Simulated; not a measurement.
TiCuO3, space group P4/mmm, a conversion between chain and input file

With the program through its Python package.

Run as a notebook:

```python
from pathlib import Path

import dft as az
from pymatgen.core import Lattice, Structure
from pymatgen.io.ase import AseAtomsAdaptor
```

```python
config = {
    "filling": "Methfessel-Paxton",
    "sigma": 0.1,
    "vdw": "d3bj",
    "k_length": 22,
    "max_iterations": 200,
    "force_tol": 0.005,
}
```

```python
pmg_structure = Structure(
    Lattice([[4.01394, 0.0, 0.0], [0.0, 4.01394, 0.0], [0.0, 0.0, 3.77767]]),
    ["Ti", "Cu", "O", "O", "O"],
    [
        [0.5, 0.5, 0.5],
        [0.0, 0.0, 0.5],
        [0.5, 0.0, 0.5],
        [0.0, 0.5, 0.5],
        [0.5, 0.5, 0.0],
    ],
)
structure = az.Crystal.from_ase(AseAtomsAdaptor.get_atoms(pmg_structure))
```

```python
calculation = (
    structure.calculation()
    .basis(24 * az.Ry, xc_grid=3)
    .occupations(config["filling"], width=config["sigma"])
    .accuracy("medium")
    .functional(az.Functional.PBESOL, dispersion=config["vdw"])
    .kpoints(length=config["k_length"])
    .scf(max_iterations=config["max_iterations"])
    .relax(force_tolerance=config["force_tol"])
)
Path("written.yaml").write_text(calculation.to_yaml())
back = az.Calculation.from_yaml("written.yaml")
print(back.to_python())
print("same input:", back.to_yaml() == calculation.to_yaml())
```

    (
        az.Lattice.of(((4.01394, 0.0, 0.0), (0.0, 4.01394, 0.0), (0.0, 0.0, 3.77767)))
        .atom("Ti", (0.5, 0.5, 0.5))
        .atom("Cu", (0.0, 0.0, 0.5))
        .atom("O", (0.5, 0.0, 0.5))
        .atom("O", (0.0, 0.5, 0.5))
        .atom("O", (0.5, 0.5, 0.0))
        .calculation()
        .accuracy("medium")
        .basis(cutoff=326.536634951856, xc_grid=3)
        .kpoints(5, 5, 6)
        .functional("pbesol", dispersion="d3bj")
        .scf(max_iterations=200)
        .occupations(method="methfessel_paxton", width=0.1)
        .relax(force_tolerance=0.005)
    )
    
    same input: True

File `written.yaml` afterwards:
```yaml
crystal:
  lattice:
    - [4.01394, 0.0, 0.0]
    - [0.0, 4.01394, 0.0]
    - [0.0, 0.0, 3.77767]
  atoms:
    - { symbol: Ti, position: [0.5, 0.5, 0.5] }
    - { symbol: Cu, position: [0.0, 0.0, 0.5] }
    - { symbol: O, position: [0.5, 0.0, 0.5] }
    - { symbol: O, position: [0.0, 0.5, 0.5] }
    - { symbol: O, position: [0.5, 0.5, 0.0] }
accuracy: medium
basis:
  ecutwfc: 326.536634951856
  xc_grid: 3
kpoints:
  mp_grid:
    grid: [5, 5, 6]
hamiltonian:
  xc: pbesol
  dispersion: d3bj
scf:
  max_iter: 200
  occupations:
    method: methfessel_paxton
    width: 0.1
relax:
  f_tol: 0.005
```

The input is only written out: it wasn't run, and its settings aren't tested. The structure comes from a database and needn't be a stable phase.

Time and hardware: the run behind this (5 atoms in its input) took 0.9 s of wall time on one thread of Arm Neoverse V1. The host was shared with other jobs. The program was a development build.
